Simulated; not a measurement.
# AlGaH (quartet): PBE, BLYP, r2SCAN, B97M-V, PBE0, B3LYP, wB97M-V, B2PLYP over vertical spin and charge gaps, def2-QZVPP

How well do these functionals follow the top wave-function level for AlGaH (quartet) over vertical spin and charge gaps?

The runs use an electronic-structure code, Gaussian basis; def2-QZVPP, all electrons in the functionals, frozen cores in the correlation of double hybrids and RPA.

Plan: PBE, BLYP, r2SCAN, B97M-V, PBE0, B3LYP, wB97M-V, B2PLYP, at charge 0, quartet; charge 0, doublet; charge 0, sextet; charge 1, triplet; charge 1, quintet (not every functional at every point).

10 further runs of the same task are left out: 1 that didn't finish, 9 set aside as unsound or not needed.

## (1) The geometry

The geometry is a PBE0/def2-TZVP stationary point (not a proven minimum). No spin-orbit coupling is included. The filled d shell of Ga may be among the frozen orbitals whatever the setting's name suggests; the logs give the count.

3 atoms, charge 0, spin multiplicity 4.

Atoms are counted from 1 here; the program's logs count them from 0.

Bond lengths: Al1–Ga2 2.308 Å, Ga2–H3 1.559 Å. Angles: Al1–Ga2–H3 180.0°.

No dispersion term is added; B97M-V, wB97M-V hold VV10 nonlocal correlation. B3LYP takes the VWN-RPA correlation.

The geometry shown and the zero of energy belong to the point charge 0, quartet. The yardstick, RCCSD(T), and other wave-function levels (R restricted, U unrestricted, valence and pair active spaces) come from earlier runs.

## (2) PBE, charge 0, quartet

in.yaml

```yaml
crystal:
  periodic: [false, false, false]
  atoms:
    - {symbol: Al, position_ang: [0.000000, 0.000000, 2.058500]}
    - {symbol: Ga, position_ang: [0.000000, 0.000000, -0.249900]}
    - {symbol: H, position_ang: [0.000000, 0.000000, -1.808600]}
basis:
  gaussian: {orbitals: "def2-QZVPP.json"}
magnetization: {spin_polarized: true, initial_magnetization: 3}
hamiltonian: {xc: {name: PBE}}
output: {orbitals: {seedname: orbitals}}
```

Run with:

```console
$ dft run in.yaml --threads 1 --pin off --events-out ev --progress --plain --max-ram 2393MiB
```

Standard output, cut to the lines that bear on the results:

```text
Functional definition: PBE
  name "PBE"
  cite "Perdew, Burke & Ernzerhof, Phys. Rev. Lett. 77, 3865 (1996) doi:10.1103/PhysRevLett.77.3865"
  parent pbe
[...]
921 factors; their error is unknown
[...]
mean field -58978.56453146 eV, -2167.4222694243 hartree, gradient 6.3e-5 eV, S^2 3.751526; 0 other end points of the search recorded, 0 dependent functions left out
reference -58978.56457826 eV, -2167.4222711442 hartree; 24, 21 occupied and 165, 168 virtual orbitals, 921 factors
Total energy: -58978.56457826 eV, -2167.4222711442 hartree
```

Wall time 6 s (1 thread of Arm Neoverse V2, shared host).

From the report: ⟨S²⟩ of the determinant 3.752 (pure quartet: 3.75).

## (3) PBE, charge 0, sextet

Edit in.yaml of step 2 so:

```diff
@@ -8,3 +8,3 @@
   gaussian: {orbitals: "def2-QZVPP.json"}
-magnetization: {spin_polarized: true, initial_magnetization: 3}
+magnetization: {spin_polarized: true, initial_magnetization: 5}
 hamiltonian: {xc: {name: PBE}}
```

Launched as before.

Standard output, cut to the lines that bear on the results:

```text
Functional definition: PBE
  name "PBE"
  cite "Perdew, Burke & Ernzerhof, Phys. Rev. Lett. 77, 3865 (1996) doi:10.1103/PhysRevLett.77.3865"
  parent pbe
[...]
921 factors; their error is unknown
[...]
mean field -58972.67418722 eV, -2167.2058032659 hartree, gradient 1.5e-5 eV, S^2 8.752729; 7 other end points of the search recorded, 0 dependent functions left out
reference -58972.67423331 eV, -2167.2058049598 hartree; 25, 20 occupied and 164, 169 virtual orbitals, 921 factors
Total energy: -58972.67423331 eV, -2167.2058049598 hartree
```

Wall time 24 s (1 thread of Arm Neoverse V2, shared host); peak memory 0.42 GiB.

From the report: ⟨S²⟩ of the determinant 8.753 (pure sextet: 8.75).

From charge 0, quartet: +5.890 eV.

## (4) PBE, charge 1, triplet

Edit in.yaml of step 3 so:

```diff
@@ -8,3 +8,4 @@
   gaussian: {orbitals: "def2-QZVPP.json"}
-magnetization: {spin_polarized: true, initial_magnetization: 5}
+total_charge: 1
+magnetization: {spin_polarized: true, initial_magnetization: 2}
 hamiltonian: {xc: {name: PBE}}
```

Same command.

Standard output, cut to the lines that bear on the results:

```text
Functional definition: PBE
  name "PBE"
  cite "Perdew, Burke & Ernzerhof, Phys. Rev. Lett. 77, 3865 (1996) doi:10.1103/PhysRevLett.77.3865"
  parent pbe
[...]
921 factors; their error is unknown
[...]
mean field -58971.55037137 eV, -2167.1645037953 hartree, gradient 4.1e-5 eV, S^2 2.003070; 4 other end points of the search recorded, 0 dependent functions left out
reference -58971.55042317 eV, -2167.1645056990 hartree; 23, 21 occupied and 166, 168 virtual orbitals, 921 factors
Total energy: -58971.55042317 eV, -2167.1645056990 hartree
```

Wall time 17 s (1 thread of Arm Neoverse V2, shared host); peak memory 0.4 GiB.

From the report: ⟨S²⟩ of the determinant 2.003 (pure triplet: 2.00).

From charge 0, quartet: +7.014 eV.

## (5) PBE, charge 1, quintet

Edit in.yaml of step 4 so:

```diff
@@ -9,3 +9,3 @@
 total_charge: 1
-magnetization: {spin_polarized: true, initial_magnetization: 2}
+magnetization: {spin_polarized: true, initial_magnetization: 4}
 hamiltonian: {xc: {name: PBE}}
```

The command is unchanged.

Standard output, cut to the lines that bear on the results:

```text
Functional definition: PBE
  name "PBE"
  cite "Perdew, Burke & Ernzerhof, Phys. Rev. Lett. 77, 3865 (1996) doi:10.1103/PhysRevLett.77.3865"
  parent pbe
[...]
921 factors; their error is unknown
[...]
mean field -58967.74038911 eV, -2167.0244895300 hartree, gradient 5.7e-5 eV, S^2 6.004050; 0 other end points of the search recorded, 0 dependent functions left out
reference -58967.74044432 eV, -2167.0244915586 hartree; 24, 20 occupied and 165, 169 virtual orbitals, 921 factors
Total energy: -58967.74044432 eV, -2167.0244915586 hartree
```

Wall time 6.5 s (1 thread of Arm Neoverse V2, shared host).

From the report: ⟨S²⟩ of the determinant 6.004 (pure quintet: 6.00).

From charge 0, quartet: +10.824 eV.

## (6) BLYP, charge 0, quartet

Edit in.yaml of step 5 so:

```diff
@@ -8,5 +8,3 @@
   gaussian: {orbitals: "def2-QZVPP.json"}
-total_charge: 1
-magnetization: {spin_polarized: true, initial_magnetization: 4}
-hamiltonian: {xc: {name: PBE}}
-output: {orbitals: {seedname: orbitals}}
+magnetization: {spin_polarized: true, initial_magnetization: 3}
+hamiltonian: {xc: {name: BLYP}}
```

Same command.

Standard output, cut to the lines that bear on the results:

```text
Functional definition: BLYP
  name "BLYP"
  cite "Becke, Phys. Rev. A 38, 3098 (1988) doi:10.1103/PhysRevA.38.3098"
  cite "Lee, Yang & Parr, Phys. Rev. B 37, 785 (1988) doi:10.1103/PhysRevB.37.785"
[...]
921 factors; their error is unknown
[...]
mean field -58992.16187699 eV, -2167.9219626559 hartree, gradient 2.8e-5 eV, S^2 3.751107; 0 other end points of the search recorded, 0 dependent functions left out
reference -58992.16214998 eV, -2167.9219726881 hartree; 24, 21 occupied and 165, 168 virtual orbitals, 921 factors
Total energy: -58992.16214998 eV, -2167.9219726881 hartree
```

It took 7 s on 1 thread of Arm Neoverse V2, shared host.

From the report: ⟨S²⟩ of the determinant 3.751 (pure quartet: 3.75).

## (7) BLYP, charge 0, sextet

Edit in.yaml of step 6 so:

```diff
@@ -8,3 +8,3 @@
   gaussian: {orbitals: "def2-QZVPP.json"}
-magnetization: {spin_polarized: true, initial_magnetization: 3}
+magnetization: {spin_polarized: true, initial_magnetization: 5}
 hamiltonian: {xc: {name: BLYP}}
```

Same command.

Standard output, cut to the lines that bear on the results:

```text
Functional definition: BLYP
  name "BLYP"
  cite "Becke, Phys. Rev. A 38, 3098 (1988) doi:10.1103/PhysRevA.38.3098"
  cite "Lee, Yang & Parr, Phys. Rev. B 37, 785 (1988) doi:10.1103/PhysRevB.37.785"
[...]
921 factors; their error is unknown
[...]
mean field -58986.01810575 eV, -2167.6961832271 hartree, gradient 8.7e-6 eV, S^2 8.752882; 7 other end points of the search recorded, 0 dependent functions left out
reference -58986.01837553 eV, -2167.6961931414 hartree; 25, 20 occupied and 164, 169 virtual orbitals, 921 factors
Total energy: -58986.01837553 eV, -2167.6961931414 hartree
```

It took 25 s on 1 thread of Arm Neoverse V2, shared host; peak memory 0.42 GiB.

From the report: ⟨S²⟩ of the determinant 8.753 (pure sextet: 8.75).

From charge 0, quartet: +6.144 eV.

## (8) BLYP, charge 1, triplet

Edit in.yaml of step 7 so:

```diff
@@ -8,3 +8,4 @@
   gaussian: {orbitals: "def2-QZVPP.json"}
-magnetization: {spin_polarized: true, initial_magnetization: 5}
+total_charge: 1
+magnetization: {spin_polarized: true, initial_magnetization: 2}
 hamiltonian: {xc: {name: BLYP}}
```

Launched as before.

Standard output, cut to the lines that bear on the results:

```text
Functional definition: BLYP
  name "BLYP"
  cite "Becke, Phys. Rev. A 38, 3098 (1988) doi:10.1103/PhysRevA.38.3098"
  cite "Lee, Yang & Parr, Phys. Rev. B 37, 785 (1988) doi:10.1103/PhysRevB.37.785"
[...]
921 factors; their error is unknown
[...]
mean field -58985.43639946 eV, -2167.6748059153 hartree, gradient 4.7e-5 eV, S^2 2.002918; 4 other end points of the search recorded, 0 dependent functions left out
reference -58985.43669572 eV, -2167.6748168028 hartree; 23, 21 occupied and 166, 168 virtual orbitals, 921 factors
Total energy: -58985.43669572 eV, -2167.6748168028 hartree
```

It took 20 s on 1 thread of Arm Neoverse V2, shared host; peak memory 0.39 GiB.

From the report: ⟨S²⟩ of the determinant 2.003 (pure triplet: 2.00).

From charge 0, quartet: +6.725 eV.

## (9) BLYP, charge 1, quintet

Edit in.yaml of step 8 so:

```diff
@@ -9,3 +9,3 @@
 total_charge: 1
-magnetization: {spin_polarized: true, initial_magnetization: 2}
+magnetization: {spin_polarized: true, initial_magnetization: 4}
 hamiltonian: {xc: {name: BLYP}}
```

Same command.

Standard output, cut to the lines that bear on the results:

```text
Functional definition: BLYP
  name "BLYP"
  cite "Becke, Phys. Rev. A 38, 3098 (1988) doi:10.1103/PhysRevA.38.3098"
  cite "Lee, Yang & Parr, Phys. Rev. B 37, 785 (1988) doi:10.1103/PhysRevB.37.785"
[...]
921 factors; their error is unknown
[...]
mean field -58981.35814987 eV, -2167.5249330073 hartree, gradient 4.8e-5 eV, S^2 6.004032; 0 other end points of the search recorded, 0 dependent functions left out
reference -58981.35844414 eV, -2167.5249438213 hartree; 24, 20 occupied and 165, 169 virtual orbitals, 921 factors
Total energy: -58981.35844414 eV, -2167.5249438213 hartree
```

Run time: 7.5 s. Hardware: 1 thread of Arm Neoverse V2, shared host.

From the report: ⟨S²⟩ of the determinant 6.004 (pure quintet: 6.00).

From charge 0, quartet: +10.804 eV.

## (10) r2SCAN, charge 0, quartet

Edit in.yaml of step 9 so:

```diff
@@ -8,4 +8,3 @@
   gaussian: {orbitals: "def2-QZVPP.json"}
-total_charge: 1
-magnetization: {spin_polarized: true, initial_magnetization: 4}
-hamiltonian: {xc: {name: BLYP}}
+magnetization: {spin_polarized: true, initial_magnetization: 3}
+hamiltonian: {xc: {name: r2SCAN}}
```

The command is unchanged.

Standard output, cut to the lines that bear on the results:

```text
Functional definition: r2SCAN
  name "r2SCAN"
  cite "Furness, Kaplan, Ning, Perdew & Sun, J. Phys. Chem. Lett. 11, 8208 (2020) doi:10.1021/acs.jpclett.0c02405"
  cite "Furness, Kaplan, Ning, Perdew & Sun, J. Phys. Chem. Lett. 11, 9248 (2020) doi:10.1021/acs.jpclett.0c03077"
  parent r2scan
[...]
921 factors; their error is unknown
[...]
mean field -58989.11985593 eV, -2167.8101704440 hartree, gradient 1.6e-5 eV, S^2 3.754906; 0 other end points of the search recorded, 0 dependent functions left out
reference -58989.11988032 eV, -2167.8101713404 hartree; 24, 21 occupied and 165, 168 virtual orbitals, 921 factors
Total energy: -58989.11988032 eV, -2167.8101713404 hartree
```

Run time: 17 s. Hardware: 1 thread of Arm Neoverse V2, shared host; peak memory 0.27 GiB.

From the report: ⟨S²⟩ of the determinant 3.755 (pure quartet: 3.75).

## (11) r2SCAN, charge 0, sextet

Edit in.yaml of step 10 so:

```diff
@@ -8,3 +8,3 @@
   gaussian: {orbitals: "def2-QZVPP.json"}
-magnetization: {spin_polarized: true, initial_magnetization: 3}
+magnetization: {spin_polarized: true, initial_magnetization: 5}
 hamiltonian: {xc: {name: r2SCAN}}
```

Same command.

Standard output, cut to the lines that bear on the results:

```text
Functional definition: r2SCAN
  name "r2SCAN"
  cite "Furness, Kaplan, Ning, Perdew & Sun, J. Phys. Chem. Lett. 11, 8208 (2020) doi:10.1021/acs.jpclett.0c02405"
  cite "Furness, Kaplan, Ning, Perdew & Sun, J. Phys. Chem. Lett. 11, 9248 (2020) doi:10.1021/acs.jpclett.0c03077"
  parent r2scan
[...]
921 factors; their error is unknown
[...]
mean field -58983.42974682 eV, -2167.6010627911 hartree, gradient 5.7e-5 eV, S^2 8.754958; 5 other end points of the search recorded, 0 dependent functions left out
reference -58983.42977002 eV, -2167.6010636437 hartree; 25, 20 occupied and 164, 169 virtual orbitals, 921 factors
Total energy: -58983.42977002 eV, -2167.6010636437 hartree
```

Wall time 45 s (1 thread of Arm Neoverse V2, shared host); peak memory 0.44 GiB.

From the report: ⟨S²⟩ of the determinant 8.755 (pure sextet: 8.75).

From charge 0, quartet: +5.690 eV.

## (12) r2SCAN, charge 1, triplet

Edit in.yaml of step 11 so:

```diff
@@ -8,3 +8,4 @@
   gaussian: {orbitals: "def2-QZVPP.json"}
-magnetization: {spin_polarized: true, initial_magnetization: 5}
+total_charge: 1
+magnetization: {spin_polarized: true, initial_magnetization: 2}
 hamiltonian: {xc: {name: r2SCAN}}
```

Launched as before.

Standard output, cut to the lines that bear on the results:

```text
Functional definition: r2SCAN
  name "r2SCAN"
  cite "Furness, Kaplan, Ning, Perdew & Sun, J. Phys. Chem. Lett. 11, 8208 (2020) doi:10.1021/acs.jpclett.0c02405"
  cite "Furness, Kaplan, Ning, Perdew & Sun, J. Phys. Chem. Lett. 11, 9248 (2020) doi:10.1021/acs.jpclett.0c03077"
  parent r2scan
[...]
921 factors; their error is unknown
[...]
mean field -58982.01850591 eV, -2167.5492006440 hartree, gradient 3.5e-5 eV, S^2 2.008629; 1 other end points of the search recorded, 0 dependent functions left out
reference -58982.01852727 eV, -2167.5492014292 hartree; 23, 21 occupied and 166, 168 virtual orbitals, 921 factors
Total energy: -58982.01852727 eV, -2167.5492014292 hartree
```

Wall time 22 s (1 thread of Arm Neoverse V2, shared host); peak memory 0.4 GiB.

From the report: ⟨S²⟩ of the determinant 2.009 (pure triplet: 2.00).

From charge 0, quartet: +7.101 eV.

## (13) r2SCAN, charge 1, quintet

Edit in.yaml of step 12 so:

```diff
@@ -9,3 +9,3 @@
 total_charge: 1
-magnetization: {spin_polarized: true, initial_magnetization: 2}
+magnetization: {spin_polarized: true, initial_magnetization: 4}
 hamiltonian: {xc: {name: r2SCAN}}
```

Same command.

Standard output, cut to the lines that bear on the results:

```text
Functional definition: r2SCAN
  name "r2SCAN"
  cite "Furness, Kaplan, Ning, Perdew & Sun, J. Phys. Chem. Lett. 11, 8208 (2020) doi:10.1021/acs.jpclett.0c02405"
  cite "Furness, Kaplan, Ning, Perdew & Sun, J. Phys. Chem. Lett. 11, 9248 (2020) doi:10.1021/acs.jpclett.0c03077"
  parent r2scan
[...]
921 factors; their error is unknown
[...]
mean field -58978.44195714 eV, -2167.4177649011 hartree, gradient 3.8e-5 eV, S^2 6.008043; 0 other end points of the search recorded, 0 dependent functions left out
reference -58978.44197931 eV, -2167.4177657158 hartree; 24, 20 occupied and 165, 169 virtual orbitals, 921 factors
Total energy: -58978.44197931 eV, -2167.4177657158 hartree
```

It took 15 s on 1 thread of Arm Neoverse V2, shared host; peak memory 0.27 GiB.

From the report: ⟨S²⟩ of the determinant 6.008 (pure quintet: 6.00).

From charge 0, quartet: +10.678 eV.

(Part 1 of 3 ends here.)
